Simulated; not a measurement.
# HfH2 (quintet): B3LYP, BHLYP, wB97M-V over a scan of the scale of all distances, def2-SVP, part 3 of 3

The steps go on from the part before.

**21. wB97M-V, 1.291**

File in.yaml:

```yaml
crystal:
  periodic: [false, false, false]
  atoms:
    - {symbol: Hf, position_ang: [0.000000, 0.000000, 0.000000]}
    - {symbol: H, position_ang: [0.000000, 0.000000, -2.531780]}
    - {symbol: H, position_ang: [0.000000, 0.000000, 2.531780]}
basis:
  gaussian: {orbitals: def2-SVP}
magnetization: {spin_polarized: true, initial_magnetization: 4}
hamiltonian: {xc: {name: wB97M-V}}
output: {forces: true, orbitals: {seedname: orbitals}}
```

Command:

```sh
$ dft run in.yaml --threads 1 --pin off --events-out ev --progress --plain --max-ram 2393MiB
```

What it wrote:

```text
Functional definition: wB97M-V
  name "wB97M-V"
  cite "Mardirossian & Head-Gordon, J. Chem. Phys. 144, 214110 (2016) doi:10.1063/1.4952647"
  cite "Becke, J. Chem. Phys. 107, 8554 (1997) doi:10.1063/1.475007"
  cite "Vydrov & Van Voorhis, J. Chem. Phys. 133, 244103 (2010) doi:10.1063/1.3521275"
  # Of w^i u^j: cxij and so on, Table III.
  parameter omega = 0.3/bohr
  parameter cx = 0.15
  parameter cx01 = 1.007
  parameter cx10 = 0.259
  parameter css00 = 0.443
  parameter css04 = -1.437
  parameter css10 = -4.535
  parameter css20 = -3.390
  parameter css43 = 4.278
  parameter cos00 = 1.000
  parameter cos10 = 1.358
  parameter cos20 = 2.924
  parameter cos21 = -8.812
  parameter cos60 = -1.390
  parameter cos61 = 9.142
  parameter b = 6.0
  parameter c = 0.01
  gx(w, u) = 1 - cx + cx01*u + cx10*w
  gss(w, u) = css00 + css04*u^4 + css10*w + css20*w^2 + css43*w^4*u^3
  gos(w, u) = cos00 + cos10*w + (cos20 + cos21*u)*w^2 + (cos60 + cos61*u)*w^6
  exchange = spin_sum(e_x_unif_sr(omega)*gx(b97_w, b97_u_x)) + cx*exact_x_sr(omega) + exact_x_lr(omega)
  correlation = spin_sum(e_c_pw_mod_same_spin*gss(b97_w, b97_u_same))
      + integral(e_c_pw_mod_opposite_spin*gos(b97_w_opposite, b97_u_opposite)) + vv10(b, c)
426 factors; integrals over basis functions are off by at most 1.2e-3 eV
126 factors; integrals over basis functions are off by at most 2.3e-4 eV
mean field evaluation 1: about -1327.4220 eV, gradient 4.0e0 eV
mean field evaluation 2: about -1327.6366 eV, gradient 1.2e0 eV
mean field evaluation 4: about -1327.6680 eV, gradient 4.6e-1 eV
mean field evaluation 8: about -1327.6779 eV, gradient 1.7e-2 eV
mean field evaluation 16: about -1327.7092 eV, gradient 3.4e-1 eV
mean field evaluation 32: about -1327.9213 eV, gradient 7.9e-6 eV
mean field evaluation 64: about -1327.8753 eV, gradient 7.0e-1 eV
mean field -1327.92126158 eV, -48.8002062658 hartree, gradient 9.4e-7 eV, S^2 6.045396; 8 other end points of the search recorded, 0 dependent functions left out
the calculation of the forces begins
reference -1327.92131249 eV, -48.8002081367 hartree; 9, 5 occupied and 33, 37 virtual orbitals, 426 factors
Total energy: -1327.92131249 eV, -48.8002081367 hartree
Atom 0 at     0.000000     0.000000     0.000000 Å, force    -0.000000     0.000000     0.000000 eV/Å
Atom 1 at     0.000000     0.000000    -2.531780 Å, force     0.000000    -0.000000     0.983235 eV/Å
Atom 2 at     0.000000     0.000000     2.531780 Å, force    -0.000000     0.000000    -0.983235 eV/Å
Dipole moment:    -0.000000    -0.000000     0.000000 e Å
```

It took 26 s on 1 thread of Arm Neoverse V2, shared host.

From the report: ⟨S²⟩ of the determinant 6.045 (pure quintet: 6.00).

From 1.000: +81.9 kJ/mol.

**22. wB97M-V, 1.523**

File in.yaml:

```yaml
crystal:
  periodic: [false, false, false]
  atoms:
    - {symbol: Hf, position_ang: [0.000000, 0.000000, 0.000000]}
    - {symbol: H, position_ang: [0.000000, 0.000000, -2.986755]}
    - {symbol: H, position_ang: [0.000000, 0.000000, 2.986755]}
basis:
  gaussian: {orbitals: def2-SVP}
magnetization: {spin_polarized: true, initial_magnetization: 4}
hamiltonian: {xc: {name: wB97M-V}}
output: {orbitals: {seedname: orbitals}}
```

Launched as before.

What it wrote:

```text
Functional definition: wB97M-V
  name "wB97M-V"
  cite "Mardirossian & Head-Gordon, J. Chem. Phys. 144, 214110 (2016) doi:10.1063/1.4952647"
  cite "Becke, J. Chem. Phys. 107, 8554 (1997) doi:10.1063/1.475007"
  cite "Vydrov & Van Voorhis, J. Chem. Phys. 133, 244103 (2010) doi:10.1063/1.3521275"
  # Of w^i u^j: cxij and so on, Table III.
  parameter omega = 0.3/bohr
  parameter cx = 0.15
  parameter cx01 = 1.007
  parameter cx10 = 0.259
  parameter css00 = 0.443
  parameter css04 = -1.437
  parameter css10 = -4.535
  parameter css20 = -3.390
  parameter css43 = 4.278
  parameter cos00 = 1.000
  parameter cos10 = 1.358
  parameter cos20 = 2.924
  parameter cos21 = -8.812
  parameter cos60 = -1.390
  parameter cos61 = 9.142
  parameter b = 6.0
  parameter c = 0.01
  gx(w, u) = 1 - cx + cx01*u + cx10*w
  gss(w, u) = css00 + css04*u^4 + css10*w + css20*w^2 + css43*w^4*u^3
  gos(w, u) = cos00 + cos10*w + (cos20 + cos21*u)*w^2 + (cos60 + cos61*u)*w^6
  exchange = spin_sum(e_x_unif_sr(omega)*gx(b97_w, b97_u_x)) + cx*exact_x_sr(omega) + exact_x_lr(omega)
  correlation = spin_sum(e_c_pw_mod_same_spin*gss(b97_w, b97_u_same))
      + integral(e_c_pw_mod_opposite_spin*gos(b97_w_opposite, b97_u_opposite)) + vv10(b, c)
433 factors; their error is unknown
126 factors; integrals over basis functions are off by at most 2.2e-4 eV
mean field evaluation 1: about -1326.6743 eV, gradient 4.0e0 eV
mean field evaluation 2: about -1326.9508 eV, gradient 1.5e0 eV
mean field evaluation 4: about -1327.0232 eV, gradient 3.6e-1 eV
mean field evaluation 8: about -1327.0612 eV, gradient 1.0e-1 eV
mean field evaluation 16: about -1327.0614 eV, gradient 1.0e-4 eV
mean field evaluation 32: about -1327.2071 eV, gradient 3.5e-5 eV
mean field evaluation 64: about -1327.1703 eV, gradient 1.3e-1 eV
mean field -1327.20711164 eV, -48.7739617393 hartree, gradient 8.5e-6 eV, S^2 6.058446; 6 other end points of the search recorded, 0 dependent functions left out
reference -1327.20716339 eV, -48.7739636412 hartree; 9, 5 occupied and 33, 37 virtual orbitals, 433 factors
Total energy: -1327.20716339 eV, -48.7739636412 hartree
```

Wall time 37 s (1 thread of Arm Neoverse V2, shared host); peak memory 0.25 GiB.

From the report: ⟨S²⟩ of the determinant 6.058 (pure quintet: 6.00).

From 1.000: +150.8 kJ/mol.

**23. wB97M-V, 1.740**

File in.yaml:

```yaml
crystal:
  periodic: [false, false, false]
  atoms:
    - {symbol: Hf, position_ang: [0.000000, 0.000000, 0.000000]}
    - {symbol: H, position_ang: [0.000000, 0.000000, -3.412314]}
    - {symbol: H, position_ang: [0.000000, 0.000000, 3.412314]}
basis:
  gaussian: {orbitals: def2-SVP}
magnetization: {spin_polarized: true, initial_magnetization: 4}
hamiltonian: {xc: {name: wB97M-V}}
output: {orbitals: {seedname: orbitals}}
```

Same command.

What it wrote:

```text
Functional definition: wB97M-V
  name "wB97M-V"
  cite "Mardirossian & Head-Gordon, J. Chem. Phys. 144, 214110 (2016) doi:10.1063/1.4952647"
  cite "Becke, J. Chem. Phys. 107, 8554 (1997) doi:10.1063/1.475007"
  cite "Vydrov & Van Voorhis, J. Chem. Phys. 133, 244103 (2010) doi:10.1063/1.3521275"
  # Of w^i u^j: cxij and so on, Table III.
  parameter omega = 0.3/bohr
  parameter cx = 0.15
  parameter cx01 = 1.007
  parameter cx10 = 0.259
  parameter css00 = 0.443
  parameter css04 = -1.437
  parameter css10 = -4.535
  parameter css20 = -3.390
  parameter css43 = 4.278
  parameter cos00 = 1.000
  parameter cos10 = 1.358
  parameter cos20 = 2.924
  parameter cos21 = -8.812
  parameter cos60 = -1.390
  parameter cos61 = 9.142
  parameter b = 6.0
  parameter c = 0.01
  gx(w, u) = 1 - cx + cx01*u + cx10*w
  gss(w, u) = css00 + css04*u^4 + css10*w + css20*w^2 + css43*w^4*u^3
  gos(w, u) = cos00 + cos10*w + (cos20 + cos21*u)*w^2 + (cos60 + cos61*u)*w^6
  exchange = spin_sum(e_x_unif_sr(omega)*gx(b97_w, b97_u_x)) + cx*exact_x_sr(omega) + exact_x_lr(omega)
  correlation = spin_sum(e_c_pw_mod_same_spin*gss(b97_w, b97_u_same))
      + integral(e_c_pw_mod_opposite_spin*gos(b97_w_opposite, b97_u_opposite)) + vv10(b, c)
433 factors; their error is unknown
126 factors; integrals over basis functions are off by at most 2.2e-4 eV
mean field evaluation 1: about -1326.3474 eV, gradient 4.1e0 eV
mean field evaluation 2: about -1326.6914 eV, gradient 1.7e0 eV
mean field evaluation 4: about -1326.8044 eV, gradient 4.8e-1 eV
mean field evaluation 8: about -1326.8487 eV, gradient 1.2e-1 eV
mean field evaluation 16: about -1326.8490 eV, gradient 7.7e-5 eV
mean field evaluation 32: about -1326.9293 eV, gradient 9.2e-6 eV
mean field evaluation 64: about -1326.9260 eV, gradient 5.1e-1 eV
mean field -1326.92927294 eV, -48.7637513556 hartree, gradient 8.5e-6 eV, S^2 6.023636; 7 other end points of the search recorded, 0 dependent functions left out
reference -1326.92932369 eV, -48.7637532206 hartree; 9, 5 occupied and 33, 37 virtual orbitals, 433 factors
Total energy: -1326.92932369 eV, -48.7637532206 hartree
```

Run time: 38 s. Hardware: 1 thread of Arm Neoverse V2, shared host; peak memory 0.25 GiB.

From the report: ⟨S²⟩ of the determinant 6.024 (pure quintet: 6.00).

From 1.000: +177.6 kJ/mol.

**24. wB97M-V, 1.994**

File in.yaml:

```yaml
crystal:
  periodic: [false, false, false]
  atoms:
    - {symbol: Hf, position_ang: [0.000000, 0.000000, 0.000000]}
    - {symbol: H, position_ang: [0.000000, 0.000000, -3.910433]}
    - {symbol: H, position_ang: [0.000000, 0.000000, 3.910433]}
basis:
  gaussian: {orbitals: def2-SVP}
magnetization: {spin_polarized: true, initial_magnetization: 4}
hamiltonian: {xc: {name: wB97M-V}}
output: {orbitals: {seedname: orbitals}}
```

Same command.

What it wrote:

```text
Functional definition: wB97M-V
  name "wB97M-V"
  cite "Mardirossian & Head-Gordon, J. Chem. Phys. 144, 214110 (2016) doi:10.1063/1.4952647"
  cite "Becke, J. Chem. Phys. 107, 8554 (1997) doi:10.1063/1.475007"
  cite "Vydrov & Van Voorhis, J. Chem. Phys. 133, 244103 (2010) doi:10.1063/1.3521275"
  # Of w^i u^j: cxij and so on, Table III.
  parameter omega = 0.3/bohr
  parameter cx = 0.15
  parameter cx01 = 1.007
  parameter cx10 = 0.259
  parameter css00 = 0.443
  parameter css04 = -1.437
  parameter css10 = -4.535
  parameter css20 = -3.390
  parameter css43 = 4.278
  parameter cos00 = 1.000
  parameter cos10 = 1.358
  parameter cos20 = 2.924
  parameter cos21 = -8.812
  parameter cos60 = -1.390
  parameter cos61 = 9.142
  parameter b = 6.0
  parameter c = 0.01
  gx(w, u) = 1 - cx + cx01*u + cx10*w
  gss(w, u) = css00 + css04*u^4 + css10*w + css20*w^2 + css43*w^4*u^3
  gos(w, u) = cos00 + cos10*w + (cos20 + cos21*u)*w^2 + (cos60 + cos61*u)*w^6
  exchange = spin_sum(e_x_unif_sr(omega)*gx(b97_w, b97_u_x)) + cx*exact_x_sr(omega) + exact_x_lr(omega)
  correlation = spin_sum(e_c_pw_mod_same_spin*gss(b97_w, b97_u_same))
      + integral(e_c_pw_mod_opposite_spin*gos(b97_w_opposite, b97_u_opposite)) + vv10(b, c)
433 factors; their error is unknown
126 factors; integrals over basis functions are off by at most 2.3e-4 eV
mean field evaluation 1: about -1326.2464 eV, gradient 4.1e0 eV
mean field evaluation 2: about -1326.6162 eV, gradient 1.7e0 eV
mean field evaluation 4: about -1326.7404 eV, gradient 4.8e-1 eV
mean field evaluation 8: about -1326.7786 eV, gradient 1.2e-1 eV
mean field evaluation 16: about -1326.7788 eV, gradient 1.3e-3 eV
mean field evaluation 32: about -1326.8372 eV, gradient 1.4e-3 eV
mean field evaluation 64: about -1326.7634 eV, gradient 1.3e0 eV
mean field -1326.83717083 eV, -48.7603666654 hartree, gradient 2.6e-6 eV, S^2 6.006558; 8 other end points of the search recorded, 0 dependent functions left out
reference -1326.83721997 eV, -48.7603684712 hartree; 9, 5 occupied and 33, 37 virtual orbitals, 433 factors
Total energy: -1326.83721997 eV, -48.7603684712 hartree
```

It took 44 s on 1 thread of Arm Neoverse V2, shared host.

From the report: ⟨S²⟩ of the determinant 6.007 (pure quintet: 6.00).

From 1.000: +186.5 kJ/mol.

**25. wB97M-V, 2.362**

File in.yaml:

```yaml
crystal:
  periodic: [false, false, false]
  atoms:
    - {symbol: Hf, position_ang: [0.000000, 0.000000, 0.000000]}
    - {symbol: H, position_ang: [0.000000, 0.000000, -4.632118]}
    - {symbol: H, position_ang: [0.000000, 0.000000, 4.632118]}
basis:
  gaussian: {orbitals: def2-SVP}
magnetization: {spin_polarized: true, initial_magnetization: 4}
hamiltonian: {xc: {name: wB97M-V}}
output: {forces: true, orbitals: {seedname: orbitals}}
```

The command is unchanged.

What it wrote:

```text
Functional definition: wB97M-V
  name "wB97M-V"
  cite "Mardirossian & Head-Gordon, J. Chem. Phys. 144, 214110 (2016) doi:10.1063/1.4952647"
  cite "Becke, J. Chem. Phys. 107, 8554 (1997) doi:10.1063/1.475007"
  cite "Vydrov & Van Voorhis, J. Chem. Phys. 133, 244103 (2010) doi:10.1063/1.3521275"
  # Of w^i u^j: cxij and so on, Table III.
  parameter omega = 0.3/bohr
  parameter cx = 0.15
  parameter cx01 = 1.007
  parameter cx10 = 0.259
  parameter css00 = 0.443
  parameter css04 = -1.437
  parameter css10 = -4.535
  parameter css20 = -3.390
  parameter css43 = 4.278
  parameter cos00 = 1.000
  parameter cos10 = 1.358
  parameter cos20 = 2.924
  parameter cos21 = -8.812
  parameter cos60 = -1.390
  parameter cos61 = 9.142
  parameter b = 6.0
  parameter c = 0.01
  gx(w, u) = 1 - cx + cx01*u + cx10*w
  gss(w, u) = css00 + css04*u^4 + css10*w + css20*w^2 + css43*w^4*u^3
  gos(w, u) = cos00 + cos10*w + (cos20 + cos21*u)*w^2 + (cos60 + cos61*u)*w^6
  exchange = spin_sum(e_x_unif_sr(omega)*gx(b97_w, b97_u_x)) + cx*exact_x_sr(omega) + exact_x_lr(omega)
  correlation = spin_sum(e_c_pw_mod_same_spin*gss(b97_w, b97_u_same))
      + integral(e_c_pw_mod_opposite_spin*gos(b97_w_opposite, b97_u_opposite)) + vv10(b, c)
426 factors; integrals over basis functions are off by at most 5.9e-4 eV
126 factors; integrals over basis functions are off by at most 2.3e-4 eV
mean field evaluation 1: about -1326.4125 eV, gradient 3.8e0 eV
mean field evaluation 2: about -1326.6952 eV, gradient 1.4e0 eV
mean field evaluation 4: about -1326.7558 eV, gradient 5.4e-1 eV
mean field evaluation 8: about -1326.8049 eV, gradient 4.3e-1 eV
mean field evaluation 16: about -1326.8123 eV, gradient 1.6e-1 eV
mean field evaluation 32: about -1326.8128 eV, gradient 6.9e-3 eV
mean field evaluation 64: about -1326.8153 eV, gradient 6.8e-8 eV
mean field evaluation 96: about -1326.8128 eV, gradient 2.4e-3 eV
mean field -1326.81531476 eV, -48.7595634699 hartree, gradient 9.4e-10 eV, S^2 6.003105; 7 other end points of the search recorded, 0 dependent functions left out
the calculation of the forces begins
reference -1326.81536732 eV, -48.7595654012 hartree; 9, 5 occupied and 33, 37 virtual orbitals, 426 factors
Total energy: -1326.81536732 eV, -48.7595654012 hartree
Atom 0 at     0.000000     0.000000     0.000000 Å, force     0.000000    -0.000000     0.000000 eV/Å
Atom 1 at     0.000000     0.000000    -4.632118 Å, force     0.000000    -0.000000     0.004817 eV/Å
Atom 2 at     0.000000     0.000000     4.632118 Å, force    -0.000000    -0.000000    -0.004817 eV/Å
Dipole moment:    -0.000000     0.000000     0.000000 e Å
```

Run time: 2.4 min. Hardware: 1 thread of Arm Neoverse V2, shared host.

From the report: ⟨S²⟩ of the determinant 6.003 (pure quintet: 6.00).

From 1.000: +188.6 kJ/mol.

**26. The comparison**

The yardstick is full CI for this spin, exact in this basis with these frozen cores. It comes from earlier runs at the same points. Energies in kJ/mol, counted from 1.000; blanks weren't run or aren't comparable.

| level | 0.873 | 1.000 | 1.108 | 1.291 | 1.523 | 1.740 | 1.994 | 2.362 |
| --- | --- | --- | --- | --- | --- | --- | --- | --- |
| FCI | 55.8 | 0.0 | 14.9 | 78.3 | 143.9 | 170.0 | 176.7 | 177.6 |
| B3LYP | 58.7 | 0.0 | 14.2 | 80.0 | 157.8 | 199.8 | 221.4 | 229.7 |
| BHLYP | 58.0 | 0.0 | 14.0 | 76.2 | 143.1 | 174.9 | 189.9 | 195.7 |
| wB97M-V | 52.2 | 0.0 | 16.6 | 81.9 | 150.8 | 177.6 | 186.5 | 188.6 |

Largest miss and mean time a point (FCI took 9.5 min a point; shared hosts):

| level | largest miss (kJ/mol) | where | time a point |
| --- | --- | --- | --- |
| B3LYP | +52.1 | 2.362 | 8.3 s |
| BHLYP | +18.1 | 2.362 | 5.3 s |
| wB97M-V | +11.0 | 2.362 | 45 s |

**27. Summary of results**

This closing draws on all 3 parts.

| quantity | value |
| --- | --- |
| span of the FCI curve | 177.6 kJ/mol |
| largest miss, B3LYP | +52.1 kJ/mol (2.362) |
| largest miss, BHLYP | +18.1 kJ/mol (2.362) |
| largest miss, wB97M-V | +11.0 kJ/mol (2.362) |

In words: Of the functionals, wB97M-V keep the smallest largest miss at the points compared (at most 11.0 kJ/mol) and B3LYP strays most (52.1 kJ/mol, at 2.362). Functionals and the yardstick converge differently with the basis, so part of each miss in def2-SVP is the basis.
